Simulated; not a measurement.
# Thioxanthone (C₁₃H₈OS): one molecule under many settings

Aim: run thioxanthone (C₁₃H₈OS) under a spread of inputs, and see what each costs and gives.

Method: the settings change from run to run; program: unnamed code, Gaussian basis.

4 further runs of the same task are left out: 4 that didn't finish.

**1. The geometry**

An earlier PBE-D4/def2-SVP relaxation fixed the geometry.

SMILES `O=c1c2ccccc2sc2ccccc12`, 23 atoms, charge 0, spin multiplicity 1.

Atoms are counted from 1 here; the program's logs count them from 0.

Bond lengths: O1–C2 1.236 Å, C2–C3 1.490 Å, C2–C15 1.490 Å, C3–C4 1.415 Å, C3–C8 1.417 Å, C4–C5 1.393 Å, C4–H16 1.100 Å, C5–C6 1.410 Å, C5–H17 1.100 Å, C6–C7 1.395 Å, C6–H18 1.101 Å, C7–C8 1.415 Å, C7–H19 1.101 Å, C8–S9 1.755 Å, S9–C10 1.755 Å, C10–C11 1.415 Å, C10–C15 1.417 Å, C11–C12 1.395 Å and more. Angles: O1–C2–C3 120.5°, O1–C2–C15 120.5°, C3–C2–C15 119.0°, C2–C3–C4 117.1°, C2–C3–C8 124.5°, C4–C3–C8 118.4°, C3–C4–C5 121.5°, C3–C4–H16 116.4°, C5–C4–H16 122.1°, C4–C5–C6 119.5°, C4–C5–H17 120.3°, C6–C5–H17 120.2°, C5–C6–C7 120.3°, C5–C6–H18 120.3°, C7–C6–H18 119.4°, C6–C7–C8 120.1°, C6–C7–H19 120.4°, C8–C7–H19 119.5° and more.

As a file:

```
O     0.3168    1.0494   -2.2617
C     0.1610    0.5334   -1.1495
C     1.3321    0.0318   -0.3775
C     2.6076    0.1747   -0.9738
C     3.7638   -0.2626   -0.3323
C     3.6678   -0.8623    0.9408
C     2.4247   -1.0170    1.5540
C     1.2504   -0.5726    0.9019
S    -0.2490   -0.8246    1.7780
C    -1.4755   -0.1729    0.7055
C    -2.8072   -0.2499    1.1771
C    -3.8555    0.2407    0.3988
C    -3.5965    0.8166   -0.8625
C    -2.2855    0.8922   -1.3262
C    -1.2008    0.4032   -0.5599
H     2.6328    0.6480   -1.9665
H     4.7454   -0.1416   -0.8140
H     4.5738   -1.2122    1.4587
H     2.3487   -1.4850    2.5477
H    -3.0083   -0.6996    2.1618
H    -4.8869    0.1748    0.7771
H    -4.4249    1.2028   -1.4747
H    -2.0349    1.3324   -2.3028
```

**2. B3LYP5/STO-3G**

Set apart from the defaults: the search for lower states set to off.

Contents of in.yaml:

```yaml
crystal:
  periodic: [false, false, false]
  atoms:
    - {symbol: O, position_ang: [0.316790, 1.049364, -2.261714]}
    - {symbol: C, position_ang: [0.161025, 0.533434, -1.149549]}
    - {symbol: C, position_ang: [1.332134, 0.031840, -0.377463]}
    - {symbol: C, position_ang: [2.607620, 0.174742, -0.973778]}
    - {symbol: C, position_ang: [3.763776, -0.262553, -0.332283]}
    - {symbol: C, position_ang: [3.667820, -0.862292, 0.940751]}
    - {symbol: C, position_ang: [2.424672, -1.017008, 1.554032]}
    - {symbol: C, position_ang: [1.250442, -0.572558, 0.901851]}
    - {symbol: S, position_ang: [-0.248989, -0.824588, 1.778027]}
    - {symbol: C, position_ang: [-1.475531, -0.172855, 0.705496]}
    - {symbol: C, position_ang: [-2.807185, -0.249921, 1.177148]}
    - {symbol: C, position_ang: [-3.855453, 0.240749, 0.398788]}
    - {symbol: C, position_ang: [-3.596469, 0.816568, -0.862508]}
    - {symbol: C, position_ang: [-2.285492, 0.892205, -1.326245]}
    - {symbol: C, position_ang: [-1.200815, 0.403250, -0.559909]}
    - {symbol: H, position_ang: [2.632829, 0.648014, -1.966541]}
    - {symbol: H, position_ang: [4.745396, -0.141576, -0.814002]}
    - {symbol: H, position_ang: [4.573759, -1.212234, 1.458683]}
    - {symbol: H, position_ang: [2.348710, -1.485003, 2.547726]}
    - {symbol: H, position_ang: [-3.008295, -0.699612, 2.161808]}
    - {symbol: H, position_ang: [-4.886930, 0.174835, 0.777136]}
    - {symbol: H, position_ang: [-4.424913, 1.202811, -1.474687]}
    - {symbol: H, position_ang: [-2.034890, 1.332410, -2.302779]}
basis:
  gaussian: {orbitals: STO-3G}
hamiltonian: {xc: {name: B3LYP5}}
scf: {lower_state_search: off}
```

The run is started by

```
> dft run in.yaml --threads 4 --pin off --events-out ev --progress --plain --max-ram 6963MiB
```

What it wrote:

```text
Functional definition: B3LYP5
  name "B3LYP5"
  cite "Stephens, Devlin, Chabalowski & Frisch, J. Phys. Chem. 98, 11623 (1994) doi:10.1021/j100096a001"
  cite "Becke, Phys. Rev. A 38, 3098 (1988) doi:10.1103/PhysRevA.38.3098"
  cite "Lee, Yang & Parr, Phys. Rev. B 37, 785 (1988) doi:10.1103/PhysRevB.37.785"
  cite "Vosko, Wilk & Nusair, Can. J. Phys. 58, 1200 (1980) doi:10.1139/p80-159"
  parameter a0 = 0.2
  parameter ax = 0.72
  parameter ac = 0.81
  exchange = (1 - a0 - ax)*slater_x + ax*b88_x + a0*exact_x
  correlation = (1 - ac)*vwn5_c + ac*lyp_c
these checks for a lower state are left out or cut short: stability, starts, cluster_reference, orbital_swaps, neighbouring_geometries, increment
1222 factors; integrals over basis functions are off by at most 4.3e-5 eV
mean field evaluation 1: about -26164.3589 eV, gradient 3.2e1 eV
mean field evaluation 2: about -26089.1282 eV, gradient 1.2e2 eV
mean field evaluation 4: about -26167.6939 eV, gradient 7.1e0 eV
mean field evaluation 8: about -26167.6145 eV, gradient 5.5e-1 eV
mean field evaluation 16: about -26167.6158 eV, gradient 2.4e-4 eV
mean field -26167.61575189 eV, -961.6421418350 hartree, gradient 3.6e-6 eV, S^2 0.000000; 0 other end points of the search recorded, 0 dependent functions left out
reference -26167.61605116 eV, -961.6421528329 hartree; 55, 55 occupied and 32, 32 virtual orbitals, 1222 factors
Total energy: -26167.61605116 eV, -961.6421528329 hartree
Checks for a lower state left out: stability, starts, cluster_reference, orbital_swaps, neighbouring_geometries, increment
```

Wall time 6 s (4 threads of Intel Xeon at 2.50GHz, shared host).

**3. B2PLYP/def2-mTZVP**

This run has density fitting with cc-pVTZ-jkfit, finite nuclei, a point charge of -1.00 e beside it.

Changes to in.yaml since step 2:

```diff
@@ -27,4 +27,5 @@
 basis:
-  gaussian: {orbitals: STO-3G}
-hamiltonian: {xc: {name: B3LYP5}}
-scf: {lower_state_search: off}
+  gaussian: {orbitals: def2-mTZVP, fitting: {mean_field: cc-pVTZ-jkfit}, nuclear_model: gaussian, point_charges: [{charge: -1.00, position_ang: [9.589, 0.268, 0.558]}]}
+hamiltonian: {xc: {name: B2PLYP}}
+scf: {omitted_lower_state_checks: [starts]}
+output: {forces: true}
```

Launched as before.

What it wrote:

```text
Functional definition: B2PLYP
  name "B2PLYP"
  cite "Grimme, J. Chem. Phys. 124, 034108 (2006) doi:10.1063/1.2148954"
  cite "Becke, Phys. Rev. A 38, 3098 (1988) doi:10.1103/PhysRevA.38.3098"
  cite "Lee, Yang & Parr, Phys. Rev. B 37, 785 (1988) doi:10.1103/PhysRevB.37.785"
  parameter a = 0.53
  parameter c = 0.27
  exchange = (1 - a)*b88_x + a*exact_x
  correlation = (1 - c)*lyp_c + c*(mp2_os + mp2_ss)
these checks for a lower state are left out or cut short: starts
1467 factors; integrals over basis functions are off by at most 1.4e-1 eV
mean field evaluation 1: about -26446.8837 eV, gradient 7.5e1 eV
mean field evaluation 2: about -26446.8780 eV, gradient 7.5e1 eV
mean field evaluation 4: about -26459.7088 eV, gradient 1.6e1 eV
mean field evaluation 8: about -26460.2801 eV, gradient 2.6e-1 eV
mean field evaluation 16: about -26460.2803 eV, gradient 3.7e-4 eV
mean field -26460.28027476 eV, -972.3973646753 hartree, gradient 3.8e-6 eV, S^2 0.000000; 0 other end points of the search recorded, 0 dependent functions left out
19 core orbitals not correlated: weight in the atoms' cores, before any rotation towards them, 1.000 or more for the frozen orbitals, at most 0.000 for the correlated occupied ones
reference -26460.28052187 eV, -972.3973737565 hartree; 36, 36 occupied and 262, 262 virtual orbitals, 1467 factors
second order -69.00264093 eV of doubles, -0.00000000 eV of singles
the calculation of the forces begins
Total energy: -26478.91123492 eV, -973.0820398328 hartree
Atom 0 at     0.316790     1.049364    -2.261714 Å, force    -0.145947    -0.117199     0.262662 eV/Å
Atom 1 at     0.161025     0.533434    -1.149549 Å, force     0.215070    -0.104911     0.177626 eV/Å
Atom 2 at     1.332134     0.031840    -0.377463 Å, force     0.167891    -0.092073     0.156357 eV/Å
Atom 3 at     2.607620     0.174742    -0.973778 Å, force     0.062295     0.035756    -0.102785 eV/Å
Atom 4 at     3.763776    -0.262553    -0.332283 Å, force     0.052737     0.040850    -0.144296 eV/Å
Atom 5 at     3.667820    -0.862292     0.940751 Å, force     0.040883    -0.068359     0.105281 eV/Å
Atom 6 at     2.424672    -1.017008     1.554032 Å, force    -0.017147     0.018451    -0.051971 eV/Å
Atom 7 at     1.250442    -0.572558     0.901851 Å, force     0.601595     0.116209    -0.379360 eV/Å
Atom 8 at    -0.248989    -0.824588     1.778027 Å, force    -0.117228    -0.071323     0.178832 eV/Å
Atom 9 at    -1.475531    -0.172855     0.705496 Å, force    -0.295661     0.212723    -0.377658 eV/Å
Atom 10 at    -2.807185    -0.249921     1.177148 Å, force    -0.126959     0.046706    -0.069745 eV/Å
Atom 11 at    -3.855453     0.240749     0.398788 Å, force    -0.000260    -0.046743     0.095612 eV/Å
Atom 12 at    -3.596469     0.816568    -0.862508 Å, force     0.011379     0.031399    -0.070311 eV/Å
Atom 13 at    -2.285492     0.892205    -1.326245 Å, force    -0.016384     0.050944    -0.105132 eV/Å
Atom 14 at    -1.200815     0.403250    -0.559909 Å, force    -0.422734    -0.020211     0.141299 eV/Å
Atom 15 at     2.632829     0.648014    -1.966541 Å, force     0.088969    -0.288401     0.594060 eV/Å
Atom 16 at     4.745396    -0.141576    -0.814002 Å, force    -0.544222    -0.065009     0.338271 eV/Å
Atom 17 at     4.573759    -1.212234     1.458683 Å, force    -0.488704     0.246464    -0.340701 eV/Å
Atom 18 at     2.348710    -1.485003     2.547726 Å, force     0.068580     0.260694    -0.546777 eV/Å
Atom 19 at    -3.008295    -0.699612     2.161808 Å, force     0.101029     0.252745    -0.547912 eV/Å
Atom 20 at    -4.886930     0.174835     0.777136 Å, force     0.572082     0.040430    -0.216399 eV/Å
Atom 21 at    -4.424913     1.202811    -1.474687 Å, force     0.466242    -0.216027     0.344016 eV/Å
Atom 22 at    -2.034890     1.332410    -2.302779 Å, force    -0.212963    -0.242304     0.558278 eV/Å
Dipole moment:     0.407261    -0.262991     0.519476 e Å
Checks for a lower state left out: starts
```

Run time: 2.2 min. Hardware: 4 threads of Intel Xeon at 2.50GHz, shared host; peak memory 1.2 GiB.

Largest force 0.721 eV/Å, dipole 3.41 D.

**4. PBE0/6-31G***

This run has unrestricted orbitals, atoms shaken by 0.15 Å, density fitting with def2-universal-jkfit, finite nuclei, a point charge of 1.00 e beside it, D4 dispersion.

Contents of in.yaml:

```yaml
crystal:
  periodic: [false, false, false]
  atoms:
    - {symbol: O, position_ang: [0.204379, 1.001296, -2.376908]}
    - {symbol: C, position_ang: [0.288391, 0.830064, -1.176801]}
    - {symbol: C, position_ang: [1.283937, -0.023877, -0.476433]}
    - {symbol: C, position_ang: [2.476470, 0.041476, -0.660226]}
    - {symbol: C, position_ang: [3.788420, -0.260721, -0.134992]}
    - {symbol: C, position_ang: [3.728411, -1.054494, 0.821435]}
    - {symbol: C, position_ang: [2.400127, -1.046129, 1.432858]}
    - {symbol: C, position_ang: [1.354186, -0.271957, 1.021177]}
    - {symbol: S, position_ang: [-0.294838, -0.872583, 1.798742]}
    - {symbol: C, position_ang: [-1.544524, -0.117601, 0.797693]}
    - {symbol: C, position_ang: [-2.953727, -0.206444, 1.123175]}
    - {symbol: C, position_ang: [-3.625074, 0.206773, 0.220403]}
    - {symbol: C, position_ang: [-3.611792, 0.666615, -0.684952]}
    - {symbol: C, position_ang: [-2.270353, 0.978582, -1.325292]}
    - {symbol: C, position_ang: [-1.092761, 0.553399, -0.708475]}
    - {symbol: H, position_ang: [2.690910, 0.503426, -1.788625]}
    - {symbol: H, position_ang: [5.059374, -0.128922, -0.714939]}
    - {symbol: H, position_ang: [4.434684, -1.090627, 1.343150]}
    - {symbol: H, position_ang: [2.309817, -1.408449, 2.769371]}
    - {symbol: H, position_ang: [-2.743393, -0.608612, 2.046166]}
    - {symbol: H, position_ang: [-4.568446, 0.045260, 0.881448]}
    - {symbol: H, position_ang: [-4.489797, 1.328648, -1.618521]}
    - {symbol: H, position_ang: [-2.094975, 1.402980, -1.999220]}
basis:
  gaussian: {orbitals: "6-31G*", fitting: {mean_field: def2-universal-jkfit}, nuclear_model: gaussian, point_charges: [{charge: 1.00, position_ang: [8.450, 0.043, -0.105]}]}
magnetization: {spin_polarized: true, initial_magnetization: 0}
hamiltonian: {xc: {name: PBE0}, dispersion: d4}
scf: {omitted_lower_state_checks: [starts]}
```

Launched as before.

What it wrote:

```text
Functional definition: PBE0
  name "PBE0"
  cite "Adamo & Barone, J. Chem. Phys. 110, 6158 (1999) doi:10.1063/1.478522"
  cite "Perdew, Burke & Ernzerhof, Phys. Rev. Lett. 77, 3865 (1996) doi:10.1103/PhysRevLett.77.3865"
  parent pbe
  parameter a = 0.25
  parameter kappa = 0.804
  parameter beta = 0.06672455060314922
  exchange = (1 - a)*pbe_x(kappa = kappa, mu = beta*pi^2/3) + a*exact_x
  correlation = pbe_c(beta = beta)
these checks for a lower state are left out or cut short: starts
1324 factors; integrals over basis functions are off by at most 7.5e-2 eV
mean field evaluation 1: about -26425.5560 eV, gradient 6.6e1 eV
mean field evaluation 2: about -26382.6332 eV, gradient 1.1e2 eV
mean field evaluation 4: about -26445.4485 eV, gradient 1.3e1 eV
mean field evaluation 8: about -26446.2190 eV, gradient 4.5e-1 eV
mean field evaluation 16: about -26446.2200 eV, gradient 3.2e-4 eV
mean field -26446.22003978 eV, -971.8806605703 hartree, gradient 5.0e-5 eV, S^2 0.000000; 0 other end points of the search recorded, 0 dependent functions left out
reference -26446.22007004 eV, -971.8806616820 hartree; 55, 55 occupied and 190, 190 virtual orbitals, 1324 factors
Total energy: -26447.04360535 eV, -971.9109260466 hartree
Checks for a lower state left out: starts
```

Run time: 41 s. Hardware: 4 threads of Intel Xeon at 2.50GHz, shared host; peak memory 1.2 GiB.

⟨S²⟩ 0.000.

**5. revPBE/def2-TZVP**

Set apart from the defaults: D4 dispersion.

Contents of in.yaml:

```yaml
crystal:
  periodic: [false, false, false]
  atoms:
    - {symbol: O, position_ang: [0.316790, 1.049364, -2.261714]}
    - {symbol: C, position_ang: [0.161025, 0.533434, -1.149549]}
    - {symbol: C, position_ang: [1.332134, 0.031840, -0.377463]}
    - {symbol: C, position_ang: [2.607620, 0.174742, -0.973778]}
    - {symbol: C, position_ang: [3.763776, -0.262553, -0.332283]}
    - {symbol: C, position_ang: [3.667820, -0.862292, 0.940751]}
    - {symbol: C, position_ang: [2.424672, -1.017008, 1.554032]}
    - {symbol: C, position_ang: [1.250442, -0.572558, 0.901851]}
    - {symbol: S, position_ang: [-0.248989, -0.824588, 1.778027]}
    - {symbol: C, position_ang: [-1.475531, -0.172855, 0.705496]}
    - {symbol: C, position_ang: [-2.807185, -0.249921, 1.177148]}
    - {symbol: C, position_ang: [-3.855453, 0.240749, 0.398788]}
    - {symbol: C, position_ang: [-3.596469, 0.816568, -0.862508]}
    - {symbol: C, position_ang: [-2.285492, 0.892205, -1.326245]}
    - {symbol: C, position_ang: [-1.200815, 0.403250, -0.559909]}
    - {symbol: H, position_ang: [2.632829, 0.648014, -1.966541]}
    - {symbol: H, position_ang: [4.745396, -0.141576, -0.814002]}
    - {symbol: H, position_ang: [4.573759, -1.212234, 1.458683]}
    - {symbol: H, position_ang: [2.348710, -1.485003, 2.547726]}
    - {symbol: H, position_ang: [-3.008295, -0.699612, 2.161808]}
    - {symbol: H, position_ang: [-4.886930, 0.174835, 0.777136]}
    - {symbol: H, position_ang: [-4.424913, 1.202811, -1.474687]}
    - {symbol: H, position_ang: [-2.034890, 1.332410, -2.302779]}
basis:
  gaussian: {orbitals: def2-TZVP}
hamiltonian: {xc: {name: revPBE}, dispersion: d4}
scf: {omitted_lower_state_checks: [starts]}
output: {forces: true}
```

Same command.

What it wrote:

```text
Functional definition: revPBE
  name "revPBE"
  cite "Zhang & Yang, Phys. Rev. Lett. 80, 890 (1998) doi:10.1103/PhysRevLett.80.890"
  cite "Perdew, Burke & Ernzerhof, Phys. Rev. Lett. 77, 3865 (1996) doi:10.1103/PhysRevLett.77.3865"
  parameter kappa = 1.245
  parameter beta = 0.06672455060314922
  exchange = pbe_x(kappa = kappa, mu = beta*pi^2/3)
  correlation = pbe_c(beta = beta)
these checks for a lower state are left out or cut short: starts
3104 factors; their error is unknown
mean field evaluation 1: about -26458.9337 eV, gradient 1.2e2 eV
mean field evaluation 2: about -26016.3616 eV, gradient 3.9e2 eV
mean field evaluation 4: about -26411.9069 eV, gradient 1.5e2 eV
mean field evaluation 8: about -26493.8456 eV, gradient 2.5e0 eV
mean field evaluation 16: about -26493.7512 eV, gradient 1.6e-1 eV
mean field -26493.75124587 eV, -973.6274001760 hartree, gradient 3.6e-5 eV, S^2 0.000000; 0 other end points of the search recorded, 0 dependent functions left out
the calculation of the forces begins
reference -26493.75132127 eV, -973.6274029469 hartree; 55, 55 occupied and 464, 464 virtual orbitals, 3104 factors
Total energy: -26496.64303374 eV, -973.7336714201 hartree
Atom 0 at     0.316790     1.049364    -2.261714 Å, force     0.010824     0.036114    -0.077630 eV/Å
Atom 1 at     0.161025     0.533434    -1.149549 Å, force    -0.032282    -0.106754     0.229983 eV/Å
Atom 2 at     1.332134     0.031840    -0.377463 Å, force     0.072004    -0.044510     0.075304 eV/Å
Atom 3 at     2.607620     0.174742    -0.973778 Å, force     0.012410     0.035175    -0.075906 eV/Å
Atom 4 at     3.763776    -0.262553    -0.332283 Å, force     0.044882     0.032197    -0.077418 eV/Å
Atom 5 at     3.667820    -0.862292     0.940751 Å, force     0.031955    -0.042242     0.080734 eV/Å
Atom 6 at     2.424672    -1.017008     1.554032 Å, force     0.014729    -0.036502     0.072951 eV/Å
Atom 7 at     1.250442    -0.572558     0.901851 Å, force     0.032696     0.033883    -0.077944 eV/Å
Atom 8 at    -0.248989    -0.824588     1.778027 Å, force     0.028348     0.093644    -0.202016 eV/Å
Atom 9 at    -1.475531    -0.172855     0.705496 Å, force    -0.010391     0.040072    -0.081124 eV/Å
Atom 10 at    -2.807185    -0.249921     1.177148 Å, force    -0.034574    -0.029224     0.069421 eV/Å
Atom 11 at    -3.855453     0.240749     0.398788 Å, force    -0.053612    -0.029867     0.074510 eV/Å
Atom 12 at    -3.596469     0.816568    -0.862508 Å, force    -0.022669     0.042155    -0.082396 eV/Å
Atom 13 at    -2.285492     0.892205    -1.326245 Å, force     0.009007     0.035305    -0.076271 eV/Å
Atom 14 at    -1.200815     0.403250    -0.559909 Å, force    -0.091410    -0.020353     0.063525 eV/Å
Atom 15 at     2.632829     0.648014    -1.966541 Å, force     0.037954    -0.144309     0.292063 eV/Å
Atom 16 at     4.745396    -0.141576    -0.814002 Å, force    -0.269202    -0.033848     0.133295 eV/Å
Atom 17 at     4.573759    -1.212234     1.458683 Å, force    -0.248189     0.095165    -0.140525 eV/Å
Atom 18 at     2.348710    -1.485003     2.547726 Å, force     0.022706     0.129340    -0.275206 eV/Å
Atom 19 at    -3.008295    -0.699612     2.161808 Å, force     0.054090     0.124868    -0.272972 eV/Å
Atom 20 at    -4.886930     0.174835     0.777136 Å, force     0.282154     0.017399    -0.102357 eV/Å
Atom 21 at    -4.424913     1.202811    -1.474687 Å, force     0.226822    -0.106331     0.169165 eV/Å
Atom 22 at    -2.034890     1.332410    -2.302779 Å, force    -0.118254    -0.121377     0.280814 eV/Å
Dipole moment:    -0.070799    -0.234549     0.505471 e Å
Checks for a lower state left out: starts
```

Wall time 56 s (4 threads of Intel Xeon at 2.50GHz, shared host); peak memory 1.6 GiB.

Largest force 0.328 eV/Å, dipole 2.70 D.

**6. All runs side by side**

```tsv
level	charge	multiplicity	geometry	functions	energy (eV)	time
B3LYP5/STO-3G	0	1	relaxed	87	-26167.616	6 s
B2PLYP/def2-mTZVP	0	1	relaxed, point charge	317	-26478.911	2.2 min
PBE0/6-31G*	0	1	shaken, point charge	245	-26447.044	41 s
revPBE/def2-TZVP	0	1	relaxed	519	-26496.643	56 s
```

**7. What came out**

| quantity | value |
| --- | --- |
| runs | 4 |
| quickest | B3LYP5/STO-3G, 6 s |
| slowest | B2PLYP/def2-mTZVP, 2.2 min |
| spread of total energies, same state and geometry | 329.0 eV |

In words: Run time spans a factor of 21, from B3LYP5/STO-3G to B2PLYP/def2-mTZVP. The jobs differ in tasks and options as well as level. The totals spread over 329 eV; they can't be compared across methods or bases. At the PBE-D4/def2-SVP geometry and in the same state, runs without warnings or point charges leave forces up to 0.33 eV/Å (revPBE/def2-TZVP).
